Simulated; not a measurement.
# ScH5: one candidate of a structure search

Aim: relax a trial structure of ScH5 and see where it ends.

Computed with an electronic-structure code (DFT PBE, scalar-relativistic, plane waves, PAW, unless a step's input says otherwise).

## 1. Starting point

The structure is trigonal, space group R32 (No. 155). The conventional cell has a = 4.505 Å, b = 4.505 Å, c = 12.167 Å, α = 90.00°, β = 90.00°, γ = 120.00°. Around Sc (site symmetry 32) lie 12 H at 2.47 to 2.61 Å. H (site symmetry 2) is surrounded by 8 H at 2.44 to 2.59 Å and 2 Sc at 2.47 Å. H (site symmetry 3) is surrounded by 9 H at 2.54 to 2.62 Å and 3 Sc at 2.61 Å.

Structure file:

```cif
data_structure
_symmetry_space_group_name_H-M 'R32:H'
_symmetry_Int_Tables_number 155
_cell_length_a 4.5054
_cell_length_b 4.5054
_cell_length_c 12.1675
_cell_angle_alpha 90.000
_cell_angle_beta 90.000
_cell_angle_gamma 120.000
_cell_volume 213.89
loop_
_atom_site_label
_atom_site_type_symbol
_atom_site_symmetry_multiplicity
_atom_site_Wyckoff_symbol
_atom_site_fract_x
_atom_site_fract_y
_atom_site_fract_z
_atom_site_occupancy
Sc1 Sc 3 b 0.66667 0.33333 0.83333 1
H1 H 9 d 0.37885 0.37885 0.00000 1
H2 H 6 c 0.33333 0.66667 0.82170 1
```

A structure generator made this guess: species swapped into a database cell of Nd5Mg (R32, No. 155), with H on the Nd sites and Sc on the Mg sites. Lengths come from tabulated atomic sizes and are only a guess.

## 2. The guess as it stands, on a coarse mesh

input.yaml

```yaml
crystal:
  lattice:
    - [2.25270118, 1.30059763, 4.05582178]
    - [-2.25270118, 1.30059763, 4.05582178]
    - [0.0, -2.60119527, 4.05582178]
  atoms:
    - { symbol: Sc, position: [0.5, 0.5, 0.5] }
    - { symbol: H, position: [0.37885183, 0.0, 0.62114817] }
    - { symbol: H, position: [0.62114817, 0.37885183, 0.0] }
    - { symbol: H, position: [0.0, 0.62114817, 0.37885183] }
    - { symbol: H, position: [0.15502895, 0.15502895, 0.15502895] }
    - { symbol: H, position: [0.84497105, 0.84497105, 0.84497105] }
basis:
  ecutwfc: 420
kpoints:
  mp_grid: { grid: [6, 6, 6] }
hamiltonian:
  xc: pbe
scf:
  occupations: { method: gaussian, width: 0.1 }
  lower_state_search: "off"
output:
  forces: true
  stress: true
  eigenvalues: true
```

Started as:

```
$ dft run input.yaml --threads 1 --pin off --max-ram 2560MiB --backend cpu --events-out ev --progress --plain --runs-dir out
```

What it wrote (excerpt; [...] marks lines left out):

```text
Warning: RAYON_NUM_THREADS=1 ignored (pool sized by the plan → 1); use --threads N
[...]
Pseudopotentials: kind: paw
Pseudopotential: Sc, paw, valence charge 11, recommended cutoff 420 eV (normal), Sc.paw
Pseudopotential: H, paw, valence charge 1, recommended cutoff 420 eV (normal), H.paw
Functional definition: PBE
[...]
Crystal: 6 atoms, lattice volume = 71.298 Å³
Basis set: ecut = 420 eV, 1381 PW (Γ), exchange–correlation on 72×72×72 points (8 copies of the dense FFT grid, shifted against one another)
Bands: 14, of which v1, the nominal top of the filled ones, is band 8 counted from 1 (7 counted from 0)
Symmetry: 6 space group operations
Space group: R32 (ITA 155), of the structure as read, at distance tolerance 4.1e-5 Å
k-points: 32 of 216 (time reversal used)
[...]
SCF iter   1: F=—  HF=-2210.408256 eV  |F-HF|=—  |Δ(HF+E_count)|=         —  Δρ=7.55e-3  dr2=6.70e-2  ethr=1.77e-3  ⟨swp⟩=4.1  Hψ=2259  notcnv=0
[...]
SCF iter   6: F=-2210.399341 eV  HF=-2210.399341 eV  |F-HF|=3.15e-8  |Δ(HF+E_count)|=   3.81e-7  Δρ=6.86e-6  dr2=5.16e-8  ethr=6.25e-10  ⟨swp⟩=7.0  Hψ=1921  notcnv=0
[...]
SCF converged after 6 iterations
Free energy (F): -2210.399341 eV
[...]
E sigma→0 (E₀):  -2210.396957 eV
Entropy (-TS):   -0.004770 eV (-0.795 meV/atom)
Fermi energy:    0.914933 eV
[...]
--- Forces (eV/Å), atoms counted from 1 ---
  atom   1  Sc    -0.00000000     0.00000000     0.00000000
  atom   2  H      0.09625580     0.16671994     0.00000000
  atom   3  H     -0.19251160     0.00000000     0.00000000
  atom   4  H      0.09625580    -0.16671994    -0.00000000
  atom   5  H     -0.00000000     0.00000000    -0.32264403
  atom   6  H     -0.00000000    -0.00000000     0.32264403
[...]
--- Stress (GPa, compression-positive) ---
      -17.485289       0.000000       0.000000
        0.000000     -17.485289       0.000000
        0.000000       0.000000     -18.471422
  P = ⅓ Tr σ = -17.8140 GPa (-178.140 kbar)
--- Band table (eV; the first three rows and the last of 32) ---
  k-point 0: bands = ["-49.3839", "-27.9313", "-27.9313", "-27.8364", "-4.8821", "-0.3745", "0.8015", "0.8015", "1.7866", "2.5145", "2.5145", "4.5136", "4.5136", "4.9745"]
[...]
```

Wall time 5.5 s (1 thread of Intel Xeon at 2.50GHz (Skylake/Cascade Lake), shared host); peak memory 0.38 GiB.

From the probe: pressure -17.8 GPa, largest force 0.32 eV/Å, gap on this mesh none (metal). A cheap, loose relaxation comes first.

## 3. Coarse relaxation

input.yaml, as its differences from that of step 2:

```diff
@@ -25 +25,6 @@
   eigenvalues: true
+relax:
+  adjacent_minimum: "off"
+  f_tol: 0.04
+  max_steps: 70
+  cell: { stress_tol: 0.4 }
```

Started as:

```
$ dft run input.yaml --threads 1 --pin off --max-ram 2560MiB --backend cpu --events-out ev --progress --plain --runs-dir out
```

What it wrote:

```text
Warning: RAYON_NUM_THREADS=1 ignored (pool sized by the plan → 1); use --threads N
Engine: dft, x86_64-unknown-linux-gnu
Pseudopotentials: kind: paw
Pseudopotential: Sc, paw, valence charge 11, recommended cutoff 420 eV (normal), Sc.paw
Pseudopotential: H, paw, valence charge 1, recommended cutoff 420 eV (normal), H.paw
Functional definition: PBE
  parameter kappa = 0.804
  parameter beta = 0.06672455060314922
  exchange = pbe_x(kappa = kappa, mu = beta*pi^2/3)
  correlation = pbe_c(beta = beta)
Crystal: 6 atoms, lattice volume = 71.298 Å³
Basis set: ecut = 420 eV, 1381 PW (Γ), exchange–correlation on 72×72×72 points (8 copies of the dense FFT grid, shifted against one another)
Bands: 14, of which v1, the nominal top of the filled ones, is band 8 counted from 1 (7 counted from 0)
Symmetry: 6 space group operations
Space group: R32 (ITA 155), of the structure as read, at distance tolerance 4.1e-5 Å
k-points: 32 of 216 (time reversal used)
Non-local potential: Sc, projectors of the file, l = 0: 3, l = 1: 2, l = 2: 3, l = 3: 1
Non-local potential: H, projectors of the file, l = 0: 2, l = 1: 1
PAW form: soft (Blöchl's): semilocal exchange-correlation on the pseudo side does not see the compensation charge
PAW one-centre angular grid: Sc, 590 points (default); XC on 64 Gauss nodes
PAW one-centre angular grid: H, 110 points (default); XC on 64 Gauss nodes
Initial density: superposition of atomic densities (neutral atoms: chi_scale 0, normalization atom), corrected by the library's trained network
Initial wavefunctions: pseudopotential atomic-orbital guess
Functional: x = pbe(κ = 0.804, μ = 0.2195149727645171), c = pbe(β = 0.06672455060314922)
SCF iter   1: F=—  HF=-2210.408256 eV  |F-HF|=—  |Δ(HF+E_count)|=         —  Δρ=7.55e-3  dr2=6.70e-2  ethr=1.77e-3  ⟨swp⟩=4.1  Hψ=2259  notcnv=0
preconditioner: auto → Kerker (q_TF=auto, 2.127 Å⁻¹)  [metal: Δε(μ)=0.033 eV  Ē_g=4.206 eV  σ=0.100 eV  W_gap=0.19  n_scr=14 (ndim 8)  ℏωp=12.4 eV  f_vac=0.000  D(μ)=0.95/eV (n_scr^D=2)]
SCF iter   2: F=—  HF=-2210.402593 eV  |F-HF|=—  |Δ(HF+E_count)|=   5.66e-3  Δρ=4.38e-3  dr2=2.41e-2  ethr=4.19e-4  ⟨swp⟩=1.0  Hψ=704  notcnv=0
SCF iter   3: F=—  HF=-2210.399307 eV  |F-HF|=—  |Δ(HF+E_count)|=   3.29e-3  Δρ=4.65e-4  dr2=2.15e-4  ethr=1.50e-4  ⟨swp⟩=2.0  Hψ=472  notcnv=0
SCF iter   4: F=—  HF=-2210.399336 eV  |F-HF|=—  |Δ(HF+E_count)|=   2.92e-5  Δρ=1.33e-4  dr2=1.50e-5  ethr=1.34e-6  ⟨swp⟩=2.6  Hψ=591  notcnv=0
SCF iter   5: F=—  HF=-2210.399341 eV  |F-HF|=—  |Δ(HF+E_count)|=   4.99e-6  Δρ=2.82e-5  dr2=1.04e-6  ethr=9.35e-8  ⟨swp⟩=2.4  Hψ=553  notcnv=0  defer=15
SCF iter   6: F=-2210.399341 eV  HF=-2210.399341 eV  |F-HF|=3.16e-8  |Δ(HF+E_count)|=   3.81e-7  Δρ=6.86e-6  dr2=5.16e-8  ethr=6.25e-10  ⟨swp⟩=7.0  Hψ=1921  notcnv=0
SCF 1 converged in 6 iterations: F = -2210.399341 eV  dr2 = 5.16e-8
relax step   1: F+E_penalty+E_count = -2210.39934147 eV  Δ(F+E_penalty+E_count) = +0.000e0 eV  max|allowed force component| = 3.226e-1 eV/Å  Δτ_max = 0.0000 Å  P = -17.814 GPa  Ω = 71.298 Å³  (6 SCF iters, dr2 threshold 1.00e-7 eV, accepted)
Crystal: 6 atoms, lattice volume = 61.674 Å³
Basis set: ecut = 420 eV, 1213 PW (Γ), exchange–correlation on 72×72×72 points (8 copies of the dense FFT grid, shifted against one another)
Initial density: handed on by an earlier stage of this run
Initial wavefunctions: those handed on with the density
iter 1 solved again at ethr=7.35e-5 eV; its pass at ethr=3.10e-3 eV (dr2=1.18e-2 eV) is discarded
SCF iter   1: F=—  HF=-2211.520150 eV  |F-HF|=—  |Δ(HF+E_count)|=         —  Δρ=4.84e-3  dr2=1.19e-2  ethr=7.35e-5  ⟨swp⟩=1.0  Hψ=2559  notcnv=0
preconditioner: auto → Kerker (q_TF=auto, 2.179 Å⁻¹)  [metal: Δε(μ)=0.027 eV  Ē_g=5.065 eV  σ=0.100 eV  W_gap=0.15  n_scr=14 (ndim 8)  ℏωp=13.4 eV  f_vac=0.000  D(μ)=0.80/eV (n_scr^D=0)]
SCF iter   2: F=—  HF=-2211.519334 eV  |F-HF|=—  |Δ(HF+E_count)|=   8.16e-4  Δρ=2.92e-3  dr2=4.61e-3  ethr=7.35e-5  ⟨swp⟩=1.0  Hψ=448  notcnv=0
SCF iter   3: F=—  HF=-2211.519153 eV  |F-HF|=—  |Δ(HF+E_count)|=   1.82e-4  Δρ=3.18e-4  dr2=6.98e-5  ethr=2.88e-5  ⟨swp⟩=1.0  Hψ=448  notcnv=0
SCF iter   4: F=—  HF=-2211.519210 eV  |F-HF|=—  |Δ(HF+E_count)|=   5.76e-5  Δρ=5.83e-5  dr2=4.17e-6  ethr=4.36e-7  ⟨swp⟩=2.0  Hψ=573  notcnv=0
iter 5 did not close the SCF: its close was put off for the readings that it lacked (scf_convergence_deferred on its scf_iter line)
SCF iter   5: F=-2211.519212 eV  HF=-2211.519212 eV  |F-HF|=5.10e-8  |Δ(HF+E_count)|=   1.85e-6  Δρ=1.82e-5  dr2=3.06e-7  ethr=2.61e-8  ⟨swp⟩=2.1  Hψ=553  notcnv=0
SCF iter   6: F=-2211.519212 eV  HF=-2211.519212 eV  |F-HF|=5.48e-9  |Δ(HF+E_count)|=   1.10e-7  Δρ=3.74e-6  dr2=1.13e-8  ethr=1.91e-9  ⟨swp⟩=2.0  Hψ=1310  notcnv=0
SCF 2 converged in 6 iterations: F = -2211.519212 eV  dr2 = 1.13e-8
relax step   2: F+E_penalty+E_count = -2211.51921217 eV  Δ(F+E_penalty+E_count) = -1.120e0 eV  max|allowed force component| = 3.633e-1 eV/Å  Δτ_max = 0.0392 Å  P = -17.803 GPa  Ω = 61.674 Å³  energy of the carried Pulay correction = +7.950e-3 eV  (6 SCF iters, dr2 threshold 6.00e-7 eV, accepted)
Crystal: 6 atoms, lattice volume = 52.784 Å³
Basis set: ecut = 420 eV, 1015 PW (Γ), exchange–correlation on 72×72×72 points (8 copies of the dense FFT grid, shifted against one another)
iter 1 solved again at ethr=8.51e-5 eV; its pass at ethr=3.10e-3 eV (dr2=1.36e-2 eV) is discarded
SCF iter   1: F=—  HF=-2212.516864 eV  |F-HF|=—  |Δ(HF+E_count)|=         —  Δρ=5.89e-3  dr2=1.37e-2  ethr=8.51e-5  ⟨swp⟩=1.0  Hψ=2593  notcnv=0
preconditioner: auto → Kerker (q_TF=auto, 2.236 Å⁻¹)  [metal: Δε(μ)=0.012 eV  Ē_g=5.869 eV  σ=0.100 eV  W_gap=0.07  n_scr=14 (ndim 8)  ℏωp=14.5 eV  f_vac=0.000  D(μ)=0.75/eV (n_scr^D=0)]
SCF iter   2: F=—  HF=-2212.515689 eV  |F-HF|=—  |Δ(HF+E_count)|=   1.18e-3  Δρ=3.09e-3  dr2=4.06e-3  ethr=8.51e-5  ⟨swp⟩=1.0  Hψ=448  notcnv=0
SCF iter   3: F=—  HF=-2212.515883 eV  |F-HF|=—  |Δ(HF+E_count)|=   1.94e-4  Δρ=8.65e-4  dr2=3.63e-4  ethr=2.54e-5  ⟨swp⟩=1.0  Hψ=448  notcnv=0
SCF iter   4: F=—  HF=-2212.516005 eV  |F-HF|=—  |Δ(HF+E_count)|=   1.22e-4  Δρ=1.94e-4  dr2=2.86e-5  ethr=2.27e-6  ⟨swp⟩=1.9  Hψ=570  notcnv=0
SCF iter   5: F=—  HF=-2212.516023 eV  |F-HF|=—  |Δ(HF+E_count)|=   1.83e-5  Δρ=4.91e-5  dr2=1.64e-6  ethr=1.79e-7  ⟨swp⟩=2.0  Hψ=564  notcnv=0
SCF iter   6: F=-2212.516024 eV  HF=-2212.516024 eV  |F-HF|=1.01e-8  |Δ(HF+E_count)|=   8.07e-7  Δρ=1.42e-5  dr2=1.67e-7  ethr=3.75e-9  ⟨swp⟩=5.0  Hψ=1839  notcnv=0
SCF 3 converged in 6 iterations: F = -2212.516024 eV  dr2 = 1.67e-7
relax step   3: F+E_penalty+E_count = -2212.51602373 eV  Δ(F+E_penalty+E_count) = -9.968e-1 eV  max|allowed force component| = 4.181e-1 eV/Å  Δτ_max = 0.0469 Å  P = -16.164 GPa  Ω = 52.784 Å³  energy of the carried Pulay correction = +1.639e-2 eV  (6 SCF iters, dr2 threshold 6.00e-7 eV, accepted)
[... from here on, the SCF cycles and remarks between the steps are left out ...]
relax step   4: F+E_penalty+E_count = -2213.27620319 eV  Δ(F+E_penalty+E_count) = -7.602e-1 eV  max|allowed force component| = 4.788e-1 eV/Å  Δτ_max = 0.0691 Å  P = -11.778 GPa  Ω = 45.042 Å³  energy of the carried Pulay correction = +2.480e-2 eV  (6 SCF iters, dr2 threshold 6.00e-7 eV, accepted)
relax step   5: F+E_penalty+E_count = -2213.77530069 eV  Δ(F+E_penalty+E_count) = -4.991e-1 eV  max|allowed force component| = 5.240e-1 eV/Å  Δτ_max = 0.1530 Å  P = -3.604 GPa  Ω = 38.449 Å³  energy of the carried Pulay correction = +3.288e-2 eV  (6 SCF iters, dr2 threshold 6.00e-7 eV, accepted)
relax step   6: F+E_penalty+E_count = -2213.99352593 eV  Δ(F+E_penalty+E_count) = -2.182e-1 eV  max|allowed force component| = 4.303e-1 eV/Å  Δτ_max = 0.1928 Å  P = -0.627 GPa  Ω = 36.652 Å³  energy of the carried Pulay correction = +3.524e-2 eV  (6 SCF iters, dr2 threshold 6.00e-7 eV, accepted)
relax step   7: F+E_penalty+E_count = -2214.19249913 eV  Δ(F+E_penalty+E_count) = -1.990e-1 eV  max|allowed force component| = 1.603e-1 eV/Å  Δτ_max = 0.1951 Å  P = +1.092 GPa  Ω = 35.905 Å³  energy of the carried Pulay correction = +3.624e-2 eV  (6 SCF iters, dr2 threshold 6.00e-7 eV, accepted)
relax step   8: F+E_penalty+E_count = -2214.11201830 eV  Δ(F+E_penalty+E_count) = +8.048e-2 eV  max|allowed force component| = 6.044e-1 eV/Å  Δτ_max = 0.1963 Å  P = +5.188 GPa  Ω = 35.027 Å³  energy of the carried Pulay correction = +3.744e-2 eV  (6 SCF iters, dr2 threshold 6.00e-7 eV, rejected (line search))
relax step   9: F+E_penalty+E_count = -2214.22099072 eV  Δ(F+E_penalty+E_count) = -2.849e-2 eV  max|allowed force component| = 1.050e-1 eV/Å  Δτ_max = 0.0529 Å  P = +0.538 GPa  Ω = 36.345 Å³  energy of the carried Pulay correction = +3.565e-2 eV  (6 SCF iters, accepted)
relax step  10: F+E_penalty+E_count = -2214.21797146 eV  Δ(F+E_penalty+E_count) = +3.019e-3 eV  max|allowed force component| = 1.362e-1 eV/Å  Δτ_max = 0.0578 Å  P = -0.005 GPa  Ω = 36.506 Å³  energy of the carried Pulay correction = +3.544e-2 eV  (6 SCF iters, dr2 threshold 6.00e-7 eV, rejected (line search))
relax step  11: F+E_penalty+E_count = -2214.22523049 eV  Δ(F+E_penalty+E_count) = -4.240e-3 eV  max|allowed force component| = 2.644e-3 eV/Å  Δτ_max = 0.0288 Å  P = +0.068 GPa  Ω = 36.533 Å³  energy of the carried Pulay correction = +3.540e-2 eV  (6 SCF iters, accepted)
Basis set: ecut = 420 eV, 701 PW (Γ), exchange–correlation on 54×54×54 points (8 copies of the dense FFT grid, shifted against one another)
Initial wavefunctions: pseudopotential atomic-orbital guess (no wavefunctions were taken with the density)
iter 1 solved again at ethr=1.73e-7 eV; its pass at ethr=3.10e-3 eV (dr2=2.77e-5 eV) is discarded
SCF iter   1: F=—  HF=-2214.214143 eV  |F-HF|=—  |Δ(HF+E_count)|=         —  Δρ=8.51e-4  dr2=2.64e-5  ethr=1.73e-7  ⟨swp⟩=2.1  Hψ=2992  notcnv=0
preconditioner: auto → none  [insulator: Δε(μ)=0.756 eV  Ē_g=8.177 eV  σ=0.100 eV  W_gap=1.00  n_scr=8 (ndim 8)  ℏωp=17.4 eV  f_vac=0.000  D(μ)=0.00/eV (n_scr^D=0)  ε∞_Penn≈5.5]
SCF iter   2: F=—  HF=-2214.214290 eV  |F-HF|=—  |Δ(HF+E_count)|=   1.47e-4  Δρ=4.31e-4  dr2=6.44e-6  ethr=1.65e-7  ⟨swp⟩=2.1  Hψ=572  notcnv=0
SCF iter   3: F=—  HF=-2214.214341 eV  |F-HF|=—  |Δ(HF+E_count)|=   5.13e-5  Δρ=8.76e-6  dr2=3.52e-9  ethr=4.03e-8  ⟨swp⟩=2.0  Hψ=576  notcnv=0
SCF iter   4: F=—  HF=-2214.214341 eV  |F-HF|=—  |Δ(HF+E_count)|=   1.29e-7  Δρ=1.04e-6  dr2=1.31e-10  ethr=2.20e-11  ⟨swp⟩=3.0  Hψ=700  notcnv=0
iter 5 did not close the SCF: its close was put off for the readings that it lacked (scf_convergence_deferred on its scf_iter line)
SCF iter   5: F=-2214.214341 eV  HF=-2214.214341 eV  |F-HF|=2.73e-12  |Δ(HF+E_count)|=  2.73e-10  Δρ=1.52e-7  dr2=6.45e-12  ethr=1.00e-12  ⟨swp⟩=2.0  Hψ=576  notcnv=0
SCF iter   6: F=-2214.214341 eV  HF=-2214.214341 eV  |F-HF|=0.00e0  |Δ(HF+E_count)|=    0.00e0  Δρ=2.43e-8  dr2=1.12e-13  ethr=1.00e-12  ⟨swp⟩=1.0  Hψ=1024  notcnv=0
SCF 12 converged in 6 iterations: F = -2214.214341 eV  dr2 = 1.12e-13
relax step  12: F+E_penalty+E_count = -2214.21434131 eV  Δ(F+E_penalty+E_count) = +1.089e-2 eV  max|allowed force component| = 1.129e-3 eV/Å  Δτ_max = 0.0000 Å  P = -0.101 GPa  Ω = 36.533 Å³  stress off target by 1.08e-1 GPa  SCF on the basis re-selected at this cell (its energy is not comparable with the rows above)  (6 SCF iters)
basis re-selected at this cell: Δ(F+E_penalty+E_count) = +1.089e-2 eV, ΔP = -0.169 GPa vs the last step (what re-selecting the basis moved, of the pressure what is left beyond the Pulay correction that the steps carried, after the strain that the cell walked since its last selection, with what the two solves' SCF thresholds leave and, on support functions, any second-order correction that the steps lacked; it is no measure of the basis error at this ecutwfc). The dense FFT grid was sized anew with the basis: this SCF ran on 27×27×27 points, the steps before it on 36×36×36, so part of this shift can come from that change (see relax.cell in the input reference). This SCF's stress stands 1.08e-1 GPa from its target on what of the cell is left free (relax.cell.stress_tol is 4.00e-1 GPa) and its largest allowed force component is 1.13e-3 eV/Å (relax.f_tol is 4.00e-2 eV/Å): within both
SCF converged after 6 iterations
Free energy (F): -2214.214341 eV
Harris-Foulkes:  -2214.214341 eV  (|F-HF|=0.00e0)
Internal energy: -2214.214341 eV  (E = F + TS)
E sigma→0 (E₀):  -2214.214341 eV
Fermi energy:    6.811754 eV
--- Per-component energies (eV) ---
  E_band       = -186.512032
  E_kinetic    = 329.692195
  E_local      = -895.549751  (includes V_loc(G=0)·N_el)
  E_nonlocal   = 87.269161
  E_hartree    = 299.627317
  E_xc         = -150.563897
  E_vxc        = -189.248665  (∫ρ·V_xc dr)
  E_paw        = -957.078169  (= ΣΔE_a)
  E_vpaw       = -117.924261  (= ΣTr[D̂ρ^β])
  E_aug_tail   = -0.005352  (compensation charges beyond the density's cutoff)
  E_ewald      = -927.605845
  E_smearing   = -0.000000  (= −TS)
  E_closure    = 0.000000  (closes the sum)
  Σ components = -2214.214341   (vs F -2214.214341, Δ=0.00e0)
--- Forces (eV/Å), atoms counted from 1 ---
  atom   1  Sc     0.00000000     0.00000000     0.00000000
  atom   2  H      0.00056454     0.00097781     0.00000000
  atom   3  H     -0.00112908     0.00000000     0.00000000
  atom   4  H      0.00056454    -0.00097781    -0.00000000
  atom   5  H      0.00000000    -0.00000000     0.00052943
  atom   6  H     -0.00000000     0.00000000    -0.00052943
  max |Σ_I F_I| component: 6.66e-17 eV/Å
--- Stress (GPa, compression-positive) ---
       -0.107502       0.000000       0.000000
        0.000000      -0.107502      -0.000000
        0.000000      -0.000000      -0.086870
  P = ⅓ Tr σ = -0.1006 GPa (-1.006 kbar)
--- Band table (eV; the first three rows and the last of 32) ---
  k-point 0: bands = ["-42.0758", "-20.6762", "-20.6762", "-20.6259", "-3.8329", "6.3313", "6.3931", "6.3931", "7.4824", "8.9151", "8.9151", "11.3974", "11.3974", "14.2049"]
  k-point 1: bands = ["-42.0722", "-20.7141", "-20.6811", "-20.6319", "-3.3982", "5.2121", "5.8554", "6.0327", "7.2517", "9.0470", "10.1763", "11.0504", "12.0792", "14.9780"]
  k-point 2: bands = ["-42.0651", "-20.7911", "-20.6909", "-20.6415", "-2.2322", "2.9695", "4.9098", "5.2550", "8.4823", "9.6680", "10.4159", "12.0518", "12.8924", "13.4154"]
  k-point 31: bands = ["-42.0645", "-20.7743", "-20.6913", "-20.6913", "-1.4910", "1.4873", "5.8905", "5.8905", "8.7193", "9.8658", "9.8658", "10.4611", "11.9057", "11.9057"]
--- Relaxed structure (11 steps of the walk, 9 accepted, 1 SCFs on fresh bases) ---
  F+E_penalty+E_count = -2214.21434131 eV   max|allowed force component| = 1.129e-3 eV/Å   (the final SCF, on the basis selected at the relaxed cell)
  cell:  # Å, volume = 36.5325 Å³
    - [1.8308957436300612, 1.057068149150155, 3.146022299683312]
    - [-1.8308957436300612, 1.057068149150155, 3.146022299683312]
    - [-7.5627471969093045e-34, -2.114136302178713, 3.1460222983801627]
  atoms:
    - { symbol: Sc, position: [0.49999999999999994, 0.49999999999999994, 0.5] }
    - { symbol: H, position: [0.30351804683273886, 5.551115123125783e-17, 0.6964819531672615] }
    - { symbol: H, position: [0.6964819531672612, 0.30351804683273864, 0.0] }
    - { symbol: H, position: [-5.551115123125783e-17, 0.696481953167261, 0.30351804683273864] }
    - { symbol: H, position: [0.09918628820599062, 0.09918628820599062, 0.09918628820599061] }
    - { symbol: H, position: [0.9008137117940093, 0.9008137117940093, 0.9008137117940093] }
```

Wall time 85 s (1 thread of Intel Xeon at 2.50GHz (Skylake/Cascade Lake), shared host); peak memory 0.4 GiB.

Step by step:

| step | E - E(step 1) (eV/cell) | largest force component (eV/Å) | pressure (GPa) | volume (Å³) |
| --- | --- | --- | --- | --- |
| 1 | 0.0000 | 0.3226 | -17.81 | 71.30 |
| 2 | -1.1199 | 0.3633 | -17.80 | 61.67 |
| 3 | -2.1167 | 0.4181 | -16.16 | 52.78 |
| 4 | -2.8769 | 0.4788 | -11.78 | 45.04 |
| 5 | -3.3760 | 0.5240 | -3.60 | 38.45 |
| 6 | -3.5942 | 0.4303 | -0.63 | 36.65 |
| 7 | -3.7932 | 0.1603 | 1.09 | 35.91 |
| 8 | -3.7127 | 0.6044 | 5.19 | 35.03 |
| 9 | -3.8217 | 0.1050 | 0.54 | 36.35 |
| 10 | -3.8186 | 0.1362 | -0.01 | 36.51 |
| 11 | -3.8259 | 0.0026 | 0.07 | 36.53 |
| 12 | -3.8150 | 0.0011 | -0.10 | 36.53 |

Step 1 is the start. Step 12 repeats the geometry before it on a plane-wave basis chosen anew for that cell, so its energy need not be comparable with the rows above. Steps 8, 10 were tried and not accepted.

Lengths and angles in the start's conventional setting:

|  | before | after | change |
| --- | --- | --- | --- |
| a (Å) | 4.505 | 3.662 | -18.7 % |
| b (Å) | 4.505 | 3.662 | -18.7 % |
| c (Å) | 12.167 | 9.438 | -22.4 % |
| volume (Å³/atom) | 11.88 | 6.09 | -48.8 % |
| shortest distance (Å) | 2.443 | 1.453 | -40.5 % |
| space group (0.01 Å) | R32 | R32 | same |

Forces and stress were held to the start's 6 operations: a distortion of lower symmetry was not tested.

[end of part 1 of 2]
